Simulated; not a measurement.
Relaxation of a periodic cell of 17 atoms, Mg8CuO8 (host MgO, host structure Fm-3m, interstitial Cu), cell charge +1, to a largest force component of 0.08 eV/Å in at most 25 steps.

The calculation used DFT PBEsol, scalar-relativistic, plane waves, PAW. Settings: accuracy low, PAW set soft_1, cutoff 420 eV, k mesh 2x2x2, fermi-dirac smearing 0.05 eV, no spin polarisation.

```xyz
17
Lattice="0.0000 4.2576 4.2576 4.2576 0.0000 4.2576 4.2576 4.2576 0.0000" Properties=species:S:1:pos:R:3:forces:R:3
Mg 0.000 0.000 0.000 5.61 5.83 5.18
O 2.129 2.129 2.129 -0.02 -0.01 -0.05
Mg 2.129 2.129 0.000 -6.95 -6.68 6.50
O 4.258 4.258 2.129 0.02 0.03 -0.04
Mg 2.129 0.000 2.129 -4.23 4.45 -4.57
O 4.258 2.129 4.258 0.04 -0.03 0.02
Mg 4.258 2.129 2.129 -0.44 0.41 0.48
O 6.386 4.258 4.258 -1.63 1.73 1.47
Mg 0.000 2.129 2.129 5.02 -4.76 -5.34
O 2.129 4.258 4.258 -0.03 0.05 0.01
Mg 2.129 4.258 2.129 0.41 -0.44 0.46
O 4.258 6.386 4.258 2.24 -2.09 2.01
Mg 2.129 2.129 4.258 0.48 0.45 -0.44
O 4.258 4.258 6.386 0.88 0.94 -0.97
Mg 4.258 4.258 4.258 -0.46 -0.48 -0.40
O 6.386 6.386 6.386 -1.32 -1.24 -1.45
Cu 7.444 7.404 7.525 0.38 1.86 -2.89
```

Where does it end, and by what steps?

The forces met the threshold. The threshold is loose, so the end isn't yet a minimum. The force dipped under the threshold on the way, but the program's further checks kept it going. Limits of this set-up: coarse k mesh, PAW files made for another functional, low accuracy level, charged cell in a uniform background, uncorrected. After 4 steps the energy has fallen by 4.940 eV; Mg3 moved furthest, 0.25 Å.

```json
{"step": "0", "energy less start (eV)": "0.0000", "largest force component (eV/Å)": "6.949", "accepted": "yes"}
{"step": "1", "energy less start (eV)": "-3.7019", "largest force component (eV/Å)": "3.030", "accepted": "yes"}
{"step": "2", "energy less start (eV)": "-4.8636", "largest force component (eV/Å)": "0.628", "accepted": "yes"}
{"step": "3", "energy less start (eV)": "-4.9404", "largest force component (eV/Å)": "0.030", "accepted": "yes"}
{"step": "4", "energy less start (eV)": "-4.9404", "largest force component (eV/Å)": "0.030", "accepted": "yes"}
```

```xyz
17
Lattice="0.0000 4.2576 4.2576 4.2576 0.0000 4.2576 4.2576 4.2576 0.0000" Properties=species:S:1:pos:R:3
Mg 0.143 0.140 0.143
O 2.129 2.127 2.132
Mg 1.983 1.983 0.145
O 4.257 4.255 2.132
Mg 1.989 0.137 1.995
O 4.255 2.127 4.262
Mg 4.265 2.119 2.123
O 6.331 4.310 4.314
Mg 0.142 1.986 1.993
O 2.130 4.254 4.262
Mg 2.121 4.264 2.123
O 4.314 6.328 4.315
Mg 2.121 2.118 4.270
O 4.310 4.307 6.340
Mg 4.265 4.264 4.270
O 6.331 6.331 6.338
Cu 7.450 7.445 7.460
```

The run took 28 s on 1 thread of Arm Neoverse V1, on a shared host, peak memory 0.46 GiB.
